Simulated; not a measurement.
**K2Te: a listed cell, distorted in several ways**

Aim: see how energy, forces, stress and gap of K2Te answer to further strains and shifts, swapped elements, distortions that keep the symmetry. Nothing is relaxed unless a step says so.

Program: an electronic-structure code. Level of theory: DFT PBE, scalar-relativistic, plane waves, PAW. These are calculated values, not measurements.

1 further run of the same task is left out (set aside as unsound or not needed).

## Step 1: The system as given

It takes space group Fm-3m (No. 225, cubic). The conventional cell has a = 8.152 Å, b = 8.152 Å, c = 8.152 Å, α = 90.00°, β = 90.00°, γ = 90.00°. Around K (site symmetry -43m) lie 4 Te at 3.53 Å. Around Te (site symmetry m-3m) lie 8 K at 3.53 Å.

As a file:

```xyz
3
Lattice="0.0000 4.0760 4.0760 4.0760 0.0000 4.0760 4.0760 4.0760 0.0000" Properties=species:S:1:pos:R:3 pbc="T T T"
K     2.0380    2.0380    2.0380
K     6.1140    6.1140    6.1140
Te    0.0000    0.0000    0.0000
```

The structure comes from the Crystallography Open Database.

## Step 2: Substitution of an element, cell strained: Te → S, first probe

The change: S takes all sites of Te, and lengths are scaled by 0.964 as a first guess of the size; strain xx, yy, zz, yz, xz, xy = +3.6, +3.6, +3.6, +0.0, +0.0, +0.0 %.

The input, input.yaml:

```yaml
crystal:
  lattice:
    - [0.0, 4.0699834644, 4.0699834644]
    - [4.0699834644, 0.0, 4.0699834644]
    - [4.0699834644, 4.0699834644, 0.0]
  atoms:
    - { symbol: K, position: [0.25, 0.25, 0.25] }
    - { symbol: K, position: [0.75, 0.75, 0.75] }
    - { symbol: S, position: [0.0, 0.0, 0.0] }
basis:
  ecutwfc: 420
kpoints:
  mp_grid: { grid: [4, 4, 4] }
hamiltonian:
  xc: pbe
scf:
  occupations: { method: gaussian, width: 0.1 }
output:
  forces: true
  stress: true
  eigenvalues: true
```

The run is started by

```sh
$ dft run input.yaml --threads 1 --pin off --max-ram 1331MiB --backend cpu --events-out ev --progress --plain --runs-dir out
```

The log of the run, cut to the lines that bear on the results:

```text
[...]
SCF converged after 7 iterations
Free energy (F): -3980.530759 eV
[...]
E sigma→0 (E₀):  -3980.530759 eV
Fermi energy:    2.013054 eV
[...]
--- Forces (eV/Å), atoms counted from 1 ---
  atom   1  K     -0.00000000    -0.00000000     0.00000000
  atom   2  K     -0.00000000    -0.00000000    -0.00000000
  atom   3  S     -0.00000000     0.00000000    -0.00000000
[...]
--- Stress (GPa, compression-positive) ---
       -2.697592      -0.000000       0.000000
       -0.000000      -2.697592      -0.000000
       -0.000000      -0.000000      -2.697592
  P = ⅓ Tr σ = -2.6976 GPa (-26.976 kbar)
--- Band table (eV; the first three rows and the last of 8) ---
  k-point 0: bands = ["-28.7268", "-28.7016", "-12.2485", "-12.2485", "-12.2485", "-12.1452", "-12.1452", "-12.1452", "-8.3158", "1.1190", "1.1190", "1.1190", "2.8517", "6.3901", "6.3901", "7.6409"]
[...]
```

Wall time 3.5 s (1 thread of an x86-64 CPU, shared host); peak memory 0.35 GiB.

## Step 3: One element swapped, cell strained: Te → S

input.yaml: that of step 2 with these lines changed.

```diff
@@ -12,3 +12,3 @@
 kpoints:
-  mp_grid: { grid: [4, 4, 4] }
+  mp_grid: { grid: [6, 6, 6] }
 hamiltonian:
@@ -16,3 +16,3 @@
 scf:
-  occupations: { method: gaussian, width: 0.1 }
+  occupations: { method: gaussian, width: 0.02 }
 output:
@@ -21 +21,2 @@
   eigenvalues: true
+  populations: true
```

The run is started by

```sh
$ dft run input.yaml --threads 1 --pin off --max-ram 1331MiB --backend cpu --events-out ev --progress --plain --runs-dir out
```

The log of the run, cut to the lines that bear on the results:

```text
Warning: RAYON_NUM_THREADS=1 ignored (pool sized by the plan → 1); use --threads N
[...]
Pseudopotentials: kind: paw
Pseudopotential: K, paw, valence charge 9, recommended cutoff 420 eV (normal), K.paw
Pseudopotential: S, paw, valence charge 6, recommended cutoff 420 eV (normal), S.paw
Functional definition: PBE
[...]
Crystal: 3 atoms, lattice volume = 134.837 Å³
Basis set: ecut = 420 eV, 2685 PW (Γ), exchange–correlation on 80×80×80 points (8 copies of the dense FFT grid, shifted against one another)
Bands: 16, of which v1, the nominal top of the filled ones, is band 12 counted from 1 (11 counted from 0)
Symmetry: 48 space group operations
Space group: Fm-3m (ITA 225), of the structure as read, at distance tolerance 5.1e-5 Å
k-points: 16 of 216
[...]
SCF iter   1: F=—  HF=-3980.531758 eV  |F-HF|=—  |Δ(HF+E_count)|=         —  Δρ=3.76e-4  dr2=5.11e-4  ethr=1.77e-3  ⟨swp⟩=6.8  Hψ=1499  notcnv=0
[...]
SCF converged after 7 iterations
Free energy (F): -3980.531153 eV
[...]
E sigma→0 (E₀):  -3980.531153 eV
Fermi energy:    2.002860 eV
[...]
--- Forces (eV/Å), atoms counted from 1 ---
  atom   1  K     -0.00000000     0.00000000     0.00000000
  atom   2  K     -0.00000000     0.00000000    -0.00000000
  atom   3  S     -0.00000000     0.00000000    -0.00000000
[...]
--- Stress (GPa, compression-positive) ---
       -2.697234      -0.000000       0.000000
        0.000000      -2.697234       0.000000
       -0.000000      -0.000000      -2.697234
  P = ⅓ Tr σ = -2.6972 GPa (-26.972 kbar)
--- Band table (eV; the first three rows and the last of 16) ---
  k-point 0: bands = ["-28.7266", "-28.7014", "-12.2484", "-12.2484", "-12.2484", "-12.1450", "-12.1450", "-12.1450", "-8.3170", "1.1181", "1.1181", "1.1181", "2.8512", "6.3900", "6.3900", "7.6405"]
[...]
--- Löwdin populations: 3 sites ---
  site symbol       q [e]
     0      K      8.3198
     1      K      8.3198
     2      S      7.2085
  spilling = 0.006325 (of n_electrons = 24.000000)
```

It took 5.8 s on 1 thread of an x86-64 CPU, shared host; peak memory 0.37 GiB.

By site:

```
atom  Löwdin electrons
  K1              8.32
  K2              8.32
  S3              7.21
```

The Löwdin counts miss 0.15 of the 24 electrons, which the atomic orbitals do not span, so they are no charges.

## Step 4: A distortion that keeps the symmetry

The change: strain xx, yy, zz, yz, xz, xy = +2.3, +2.3, +2.3, +0.0, +0.0, +0.0 %.

The input, input.yaml:

```yaml
crystal:
  lattice:
    - [0.0, 4.16795456, 4.16795456]
    - [4.16795456, 0.0, 4.16795456]
    - [4.16795456, 4.16795456, 0.0]
  atoms:
    - { symbol: K, position: [0.25, 0.25, 0.25] }
    - { symbol: K, position: [0.75, 0.75, 0.75] }
    - { symbol: Te, position: [0.0, 0.0, 0.0] }
basis:
  ecutwfc: 420
kpoints:
  mp_grid: { grid: [6, 6, 6] }
hamiltonian:
  xc: pbe
scf:
  occupations: { method: gaussian, width: 0.02 }
output:
  forces: true
  stress: true
  eigenvalues: true
  populations: true
```

The run is started by

```sh
$ dft run input.yaml --threads 1 --pin off --max-ram 1331MiB --backend cpu --events-out ev --progress --plain --runs-dir out
```

The log of the run, cut to the lines that bear on the results:

```text
Warning: RAYON_NUM_THREADS=1 ignored (pool sized by the plan → 1); use --threads N
[...]
[... 2 set-up lines as earlier in the session ...]
Pseudopotential: Te, paw, valence charge 16, recommended cutoff 420 eV (normal), Te.paw
[... 1 set-up line as earlier in the session ...]
[...]
Crystal: 3 atoms, lattice volume = 144.810 Å³
Basis set: ecut = 420 eV, 2741 PW (Γ), exchange–correlation on 80×80×80 points (8 copies of the dense FFT grid, shifted against one another)
Bands: 21, of which v1, the nominal top of the filled ones, is band 17 counted from 1 (16 counted from 0)
[... 1 set-up line as earlier in the session ...]
Space group: Fm-3m (ITA 225), of the structure as read, at distance tolerance 5.3e-5 Å
k-points: 16 of 216
[...]
SCF iter   1: F=—  HF=-10058.627695 eV  |F-HF|=—  |Δ(HF+E_count)|=         —  Δρ=2.83e-4  dr2=1.27e-4  ethr=1.77e-3  ⟨swp⟩=7.4  Hψ=1855  notcnv=0
[...]
SCF iter   6: F=-10058.626696 eV  HF=-10058.626696 eV  |F-HF|=8.45e-9  |Δ(HF+E_count)|=   5.85e-7  Δρ=5.05e-6  dr2=2.95e-8  ethr=2.94e-10  ⟨swp⟩=6.0  Hψ=1842  notcnv=0
[...]
SCF converged after 6 iterations
Free energy (F): -10058.626696 eV
[...]
E sigma→0 (E₀):  -10058.626696 eV
Fermi energy:    3.218807 eV
[...]
--- Forces (eV/Å), atoms counted from 1 ---
  atom   1  K      0.00000000     0.00000000    -0.00000000
  atom   2  K     -0.00000000     0.00000000     0.00000000
  atom   3  Te    -0.00000000     0.00000000    -0.00000000
[...]
--- Stress (GPa, compression-positive) ---
       -0.452662       0.000000      -0.000000
        0.000000      -0.452662       0.000000
       -0.000000       0.000000      -0.452662
  P = ⅓ Tr σ = -0.4527 GPa (-4.527 kbar)
--- Band table (eV; the first three rows and the last of 16) ---
[... band rows left out ...]
[...]
--- Löwdin populations: 3 sites ---
  site symbol       q [e]
     0      K      8.3585
     1      K      8.3585
     2     Te     17.1675
  spilling = 0.003397 (of n_electrons = 34.000000)
```

It took 7.9 s on 1 thread of an x86-64 CPU, shared host; peak memory 0.39 GiB.

Per atom:

```
atom  Löwdin electrons
  K1              8.36
  K2              8.36
 Te3             17.17
```

## Step 5: A distortion that keeps the symmetry

The change: strain xx, yy, zz, yz, xz, xy = +3.3, +3.3, +3.3, +0.0, +0.0, +0.0 %.

input.yaml: that of step 4 with these lines changed.

```diff
@@ -2,5 +2,5 @@
   lattice:
-    - [0.0, 4.16795456, 4.16795456]
-    - [4.16795456, 0.0, 4.16795456]
-    - [4.16795456, 4.16795456, 0.0]
+    - [0.0, 4.21164928, 4.21164928]
+    - [4.21164928, 0.0, 4.21164928]
+    - [4.21164928, 4.21164928, 0.0]
   atoms:
@@ -21,2 +21 @@
   eigenvalues: true
-  populations: true
```

The run is started by

```sh
$ dft run input.yaml --threads 1 --pin off --max-ram 1331MiB --backend cpu --events-out ev --progress --plain --runs-dir out
```

The log of the run, cut to the lines that bear on the results:

```text
Warning: RAYON_NUM_THREADS=1 ignored (pool sized by the plan → 1); use --threads N
[...]
[... 4 set-up lines as earlier in the session ...]
[...]
Crystal: 3 atoms, lattice volume = 149.412 Å³
Basis set: ecut = 420 eV, 2891 PW (Γ), exchange–correlation on 80×80×80 points (8 copies of the dense FFT grid, shifted against one another)
Bands: 21, of which v1, the nominal top of the filled ones, is band 17 counted from 1 (16 counted from 0)
[... 2 set-up lines as earlier in the session ...]
k-points: 16 of 216
[...]
SCF iter   1: F=—  HF=-10058.609889 eV  |F-HF|=—  |Δ(HF+E_count)|=         —  Δρ=2.85e-4  dr2=1.25e-4  ethr=1.77e-3  ⟨swp⟩=7.5  Hψ=1857  notcnv=0
[...]
SCF iter   6: F=-10058.608951 eV  HF=-10058.608951 eV  |F-HF|=2.37e-8  |Δ(HF+E_count)|=   7.67e-7  Δρ=7.47e-6  dr2=7.58e-8  ethr=2.94e-10  ⟨swp⟩=5.7  Hψ=1782  notcnv=0
[...]
SCF converged after 6 iterations
Free energy (F): -10058.608951 eV
[...]
E sigma→0 (E₀):  -10058.608951 eV
Fermi energy:    3.012949 eV
[...]
--- Forces (eV/Å), atoms counted from 1 ---
  atom   1  K      0.00000000     0.00000000    -0.00000000
  atom   2  K      0.00000000     0.00000000     0.00000000
  atom   3  Te    -0.00000000     0.00000000     0.00000000
[...]
--- Stress (GPa, compression-positive) ---
       -0.773873      -0.000000      -0.000000
       -0.000000      -0.773873      -0.000000
        0.000000       0.000000      -0.773873
  P = ⅓ Tr σ = -0.7739 GPa (-7.739 kbar)
--- Band table (eV; the first three rows and the last of 16) ---
  k-point 0: bands = ["-32.2165", "-32.2165", "-32.2165", "-32.2134", "-32.2134", "-27.7357", "-27.7188", "-11.2616", "-11.2616", "-11.2616", "-11.1834", "-11.1834", "-11.1834", "-6.4596", "1.9926", "1.9926", "1.9926", "4.0050", "6.9540", "6.9540", "8.1730"]
[...]
```

It took 7.1 s on 1 thread of an x86-64 CPU, shared host; peak memory 0.4 GiB.

## Step 6: All points side by side

```
step                                        case  energy (meV/atom)  pressure (GPa)  largest force (eV/Å)  gap on the mesh (eV)
   3  one element swapped, cell strained: Te → S                n/a            -2.7                  0.00                  1.70
   4        a distortion that keeps the symmetry               +0.0            -0.5                  0.00                  2.05
   5        a distortion that keeps the symmetry               +5.9            -0.8                  0.00                  1.98
```

Energies are counted from step 4, with the smearing taken to zero. Other atoms or functionals have another zero of energy (n/a). 

In words: Among the distorted cells of the listed formula and level the gap runs from 1.98 eV to 2.05 eV. These runs have no spin-orbit coupling; with Te it would split and shift bands.

The gaps are Kohn-Sham values of a semilocal functional, not quasiparticle or optical gaps. Such gaps usually fall short of the measured ones; spin-orbit coupling, left out here, narrows gaps with Te, so the two errors partly cancel.
